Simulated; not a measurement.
# GaH3+ (doublet): the correlation ladder at distance Ga1–H3 = 2.428 Å, cc-pVDZ, part 2 of 2

Gaussian basis; cc-pVDZ, core rule «outside noble gas», up to 14 orbitals frozen. Earlier steps stand in the parts before.

### 8 CCSDT(Q) on UHF

Input file in.yaml:

```yaml
crystal:
  periodic: [false, false, false]
  atoms:
    - {symbol: Ga, position_ang: [0.000000, 0.024344, 0.012374]}
    - {symbol: H, position_ang: [0.000000, -2.048247, 0.012374]}
    - {symbol: H, position_ang: [0.000000, 0.217857, -2.407902]}
    - {symbol: H, position_ang: [0.000000, 0.146449, 1.539544]}
basis:
  gaussian: {orbitals: cc-pVDZ}
total_charge: 1
magnetization: {spin_polarized: true, initial_magnetization: 1}
correlation: {method: ccsdt_q, electrons: outside_noble_gas}
```

Launch:

```console
$ dft run in.yaml --threads 1 --pin off --events-out ev --progress --plain --max-ram 2393MiB
```

Output (excerpt; [...] marks lines left out):

```text
Functional definition: HF
  name "HF"
  cite "Fock, Z. Phys. 61, 126 (1930) doi:10.1007/BF01340294"
  parent pbe
[...]
811 factors; integrals over basis functions are off by at most 2.4e-7 eV
[...]
mean field -52368.70165154 eV, -1924.5142889132 hartree, gradient 2.2e-6 eV, S^2 1.326052; 9 other end points of the search recorded, 0 dependent functions left out
determinant -52368.70165154 eV, -1924.5142889132 hartree, with singles and doubles -52370.46387245 eV, -1924.5790493370 hartree
determinant -52368.43582279 eV, -1924.5045198870 hartree, with singles and doubles -52370.30974511 eV, -1924.5733852619 hartree
determinant -52367.79414900 eV, -1924.4809388101 hartree, with singles and doubles -52369.52964663 eV, -1924.5447171715 hartree
determinant -52366.55113754 eV, -1924.4352589813 hartree, with singles and doubles -52368.92440801 eV, -1924.5224750624 hartree
determinant -52368.70165154 eV, -1924.5142889132 hartree, with singles and doubles -52370.51373366 eV, -1924.5808817028 hartree
determinant -52368.43582279 eV, -1924.5045198870 hartree, with singles and doubles -52370.41172113 eV, -1924.5771328116 hartree
determinant -52367.97140054 eV, -1924.4874526839 hartree, with singles and doubles -52370.52678822 eV, -1924.5813614491 hartree
determinant -52367.50610953 eV, -1924.4703535548 hartree, with singles and doubles -52370.16736559 eV, -1924.5681529109 hartree
14 core orbitals not correlated: weight in the atoms' cores, before any rotation towards them, 0.998 or more for the frozen orbitals, at most 0.001 for the correlated occupied ones
reference -52368.70165154 eV, -1924.5142889132 hartree; 3, 2 occupied and 25, 26 virtual orbitals, 811 factors
second order -1.03469561 eV of doubles, -0.00000000 eV of singles
cycle   1  -1.31520747 eV  change   -2.8e-1 eV  update   6.2e-2
[...]
cycle  27  -1.91363310 eV  change   -3.2e-7 eV  update   4.5e-7
perturbative correction -0.00324008 eV, -0.0001190707 hartree
Total energy: -52370.61852471 eV, -1924.5847327030 hartree
```

Wall time 8.5 s (1 thread of Arm Neoverse V1, shared host).

From the report: ⟨S²⟩ of the determinant 1.326 (pure doublet: 0.75); correlation -1.9169 eV; T1 0.103; largest double amplitude 0.25. 

### 9 CASSCF and MRCISD+Q, 3 electrons in 3 orbitals

in.yaml: that of step 8 with these lines changed.

```diff
@@ -10,3 +10,3 @@
 total_charge: 1
-magnetization: {spin_polarized: true, initial_magnetization: 1}
-correlation: {method: ccsdt_q, electrons: outside_noble_gas}
+magnetization: {spin_polarized: false, initial_magnetization: 1}
+correlation: {method: fic_mrcisd_q, electrons: outside_noble_gas, active_space: {window: {electrons: 3, orbitals: 3}}}
```

Same command.

Output (excerpt; [...] marks lines left out):

```text
Functional definition: HF
  name "HF"
  cite "Fock, Z. Phys. 61, 126 (1930) doi:10.1007/BF01340294"
  parent pbe
[...]
450 factors; integrals over basis functions are off by at most 1.4e-3 eV
[...]
mean field -52367.95229353 eV, -1924.4867505141 hartree, gradient 6.9e-6 eV, S^2 0.750000; 2 other end points of the search recorded, 0 dependent functions left out
reference -52367.95229353 eV, -1924.4867505141 hartree; 17, 16 occupied and 25, 26 virtual orbitals, 450 factors
state -52369.17156945 eV, -1924.5315580778 hartree
contracted CI cycle   1: correlation 0.00000000 eV, 0.0000000000 hartree, residual 7.75e0 eV
contracted CI cycle   2: correlation -1.28154478 eV, -0.0470959019 hartree, residual 1.57e0 eV
contracted CI cycle   3: correlation -1.35116233 eV, -0.0496542996 hartree, residual 6.12e-1 eV
contracted CI cycle   4: correlation -1.36380077 eV, -0.0501187538 hartree, residual 2.93e-1 eV
contracted CI cycle   5: correlation -1.36639250 eV, -0.0502139981 hartree, residual 1.10e-1 eV
contracted CI cycle   6: correlation -1.36674475 eV, -0.0502269432 hartree, residual 4.16e-2 eV
contracted CI cycle   7: correlation -1.36679225 eV, -0.0502286886 hartree, residual 1.57e-2 eV
contracted CI cycle   8: correlation -1.36679838 eV, -0.0502289141 hartree, residual 6.64e-3 eV
contracted CI cycle   9: correlation -1.36679966 eV, -0.0502289610 hartree, residual 2.79e-3 eV
contracted CI cycle  10: correlation -1.36679988 eV, -0.0502289690 hartree, residual 1.14e-3 eV
contracted CI cycle  11: correlation -1.36679991 eV, -0.0502289701 hartree, residual 3.25e-4 eV
state -52369.17156945 eV, -1924.5315580778 hartree; corrected -52370.60577775 eV, -1924.5842642607 hartree
Total energy: -52370.60577775 eV, -1924.5842642607 hartree
```

Run time: 1.4 s. Hardware: 1 thread of Arm Neoverse V1, shared host.

From the report: 9 determinants; active occupations 1.80, 1.00, 0.20.

### 10 CASSCF and NEVPT2, 3 electrons in 3 orbitals

in.yaml: that of step 9 with these lines changed.

```diff
@@ -11,2 +11,2 @@
 magnetization: {spin_polarized: false, initial_magnetization: 1}
-correlation: {method: fic_mrcisd_q, electrons: outside_noble_gas, active_space: {window: {electrons: 3, orbitals: 3}}}
+correlation: {method: sc_nevpt2, electrons: outside_noble_gas, active_space: {window: {electrons: 3, orbitals: 3}}}
```

Launched as before.

Output:

```text
Functional definition: HF
  name "HF"
  cite "Fock, Z. Phys. 61, 126 (1930) doi:10.1007/BF01340294"
  parent pbe
  exchange = exact_x
  correlation = 0
450 factors; integrals over basis functions are off by at most 1.4e-3 eV
mean field evaluation 1: about -52366.7460 eV, gradient 7.7e0 eV
mean field evaluation 2: about -52366.7517 eV, gradient 7.7e0 eV
mean field evaluation 4: about -52367.4315 eV, gradient 1.6e0 eV
mean field evaluation 8: about -52367.4240 eV, gradient 2.3e0 eV
mean field evaluation 16: about -52367.9523 eV, gradient 4.0e-3 eV
mean field evaluation 32: about -52362.1274 eV, gradient 2.2e1 eV
mean field -52367.95229353 eV, -1924.4867505141 hartree, gradient 6.9e-6 eV, S^2 0.750000; 2 other end points of the search recorded, 0 dependent functions left out
reference -52367.95229353 eV, -1924.4867505141 hartree; 17, 16 occupied and 25, 26 virtual orbitals, 450 factors
state -52369.17156945 eV, -1924.5315580778 hartree
state -52369.17156945 eV, -1924.5315580778 hartree; corrected -52370.14741929 eV, -1924.5674198981 hartree
Total energy: -52370.14741929 eV, -1924.5674198981 hartree
```

Wall time 1.2 s (1 thread of Arm Neoverse V1, shared host).

From the report: 9 determinants; active occupations 1.80, 1.00, 0.20.

### 11 Full CI

in.yaml: that of step 10 with these lines changed.

```diff
@@ -11,2 +11,2 @@
 magnetization: {spin_polarized: false, initial_magnetization: 1}
-correlation: {method: sc_nevpt2, electrons: outside_noble_gas, active_space: {window: {electrons: 3, orbitals: 3}}}
+correlation: {method: fci, electrons: outside_noble_gas}
```

Launched as before.

Output (excerpt; [...] marks lines left out):

```text
Functional definition: HF
  name "HF"
  cite "Fock, Z. Phys. 61, 126 (1930) doi:10.1007/BF01340294"
  parent pbe
[...]
811 factors; integrals over basis functions are off by at most 2.4e-7 eV
[...]
mean field -52367.95236097 eV, -1924.4867529926 hartree, gradient 9.2e-6 eV, S^2 0.750000; 2 other end points of the search recorded, 0 dependent functions left out
determinant -52367.95236097 eV, -1924.4867529926 hartree, with singles and doubles -52370.53227372 eV, -1924.5815630373 hartree
determinant -52367.56660328 eV, -1924.4725766589 hartree, with singles and doubles -52370.30996444 eV, -1924.5733933222 hartree
determinant -52367.95236097 eV, -1924.4867529926 hartree, with singles and doubles -52370.51669058 eV, -1924.5809903677 hartree
determinant -52367.56660328 eV, -1924.4725766589 hartree, with singles and doubles -52370.47027713 eV, -1924.5792847049 hartree
unrestricted determinant -52368.70165154 eV, -1924.5142889132 hartree, S^2 1.3261
14 core orbitals not correlated: weight in the atoms' cores, before any rotation towards them, 0.999 or more for the frozen orbitals, at most 0.001 for the correlated occupied ones
reference -52367.95236097 eV, -1924.4867529926 hartree; 3, 2 occupied and 25, 26 virtual orbitals, 811 factors
state -52370.62315450 eV, -1924.5849028445 hartree
Total energy: -52370.62315450 eV, -1924.5849028445 hartree
```

Run time: 6 s. Hardware: 1 thread of Arm Neoverse V1, shared host.

From the report: 630,336 determinants, symmetry A'.

### 12 How many determinants matter

Natural occupations of the FCI state about the gap (report; correlated orbitals 1 to 10): 1.945, 1.778, 1.004, 0.196, 0.023, 0.018, 0.013, 0.005, 0.004, 0.004. The count of effectively unpaired electrons, Σ n²(2 − n)², is 1.30; a single determinant of this spin has 1.

### 13 All levels against the top one

The yardstick is full CI for this spin, exact in this basis with these frozen cores. Rows without a time are mean-field rows or come out of runs for another level: lower rungs of the coupled-cluster runs, CASSCF and MRCISD of the multireference runs, or the Hartree-Fock search.

Differences are taken before rounding.

```tsv
method	energy from the lowest ROHF (meV)	from FCI (meV)	time
ROHF	0.0	+2670.9	
UHF	-749.3	+1921.6	
RMP2	-1688.7	+982.2	
UMP2	-1784.0	+886.9	
CISD	-2459.6	+211.3	0.9 s
RCCSD	-2564.5	+106.4	
UCCSD	-2561.4	+109.5	
RCCSD(T)	-2633.6	+37.3	3.7 s
UCCSD(T)	-2618.2	+52.7	3.2 s
BCCD(T)	-2638.7	+32.2	4.1 s
RCCSDT	-2667.9	+3.0	
UCCSDT	-2663.0	+7.9	
RCCSDT(Q)	-2670.2	+0.7	9.5 s
UCCSDT(Q)	-2666.2	+4.6	8.5 s
CASSCF pair	-1219.3	+1451.6	
NEVPT2 pair	-2195.1	+475.7	1.2 s
MRCISD pair	-2586.1	+84.8	
MRCISD+Q pair	-2653.5	+17.4	1.4 s
FCI	-2670.9	0	6 s
```

Among the levels timed on like hardware and quicker than the yardstick, those that no quicker one beats, quickest first: CISD (0.9 s, +211.3 meV); MRCISD+Q pair (1.4 s, +17.4 meV).

### 14 Results

The summary covers parts 1 to 2.

```
                         quantity                                                                   value
          FCI from the ROHF energy                                                              -2.6709 eV
                    RMP2 from FCI                                                              +982.2 meV
                    UMP2 from FCI                                                              +886.9 meV
                   RCCSD from FCI                                                              +106.4 meV
                RCCSD(T) from FCI                                                               +37.3 meV
                UCCSD(T) from FCI                                                               +52.7 meV
               RCCSDT(Q) from FCI                                                                +0.7 meV
               UCCSDT(Q) from FCI                                                                +4.6 meV
             NEVPT2 pair from FCI                                                              +475.7 meV
           MRCISD+Q pair from FCI                                                               +17.4 meV
levels within 1 kcal/mol (43 meV)  RCCSD(T), BCCD(T), RCCSDT, UCCSDT, RCCSDT(Q), UCCSDT(Q), MRCISD+Q pair
                    T1 diagnostic                                                                   0.062
   effectively unpaired electrons                                                                    1.30
```

What this shows: RCCSD(T) lands +37.3 meV from the yardstick (1.4 % of the correlation energy). The occupations show static correlation (1.30 effectively unpaired electrons where one determinant has 1). Of the multireference levels listed MRCISD+Q pair comes nearest in total energy (+17.4 meV), which doesn't show that its space is the better one. These misses are within one basis, not against nature; the frozen cores of restricted and unrestricted runs differ, which can shift their rows.

Levels on UHF freeze UHF's core orbitals, full CI those of ROHF, so the U rows can settle a little off it for that reason alone.

With open shells the CI space here admits some higher excitations, so it is larger than plain CISD.

For cost: MRCISD+Q pair gets within 17.4 meV in 1.4 s, where FCI took 6 s; the quickest level in the cost chart, CISD, takes 0.9 s and misses by 211.3 meV.
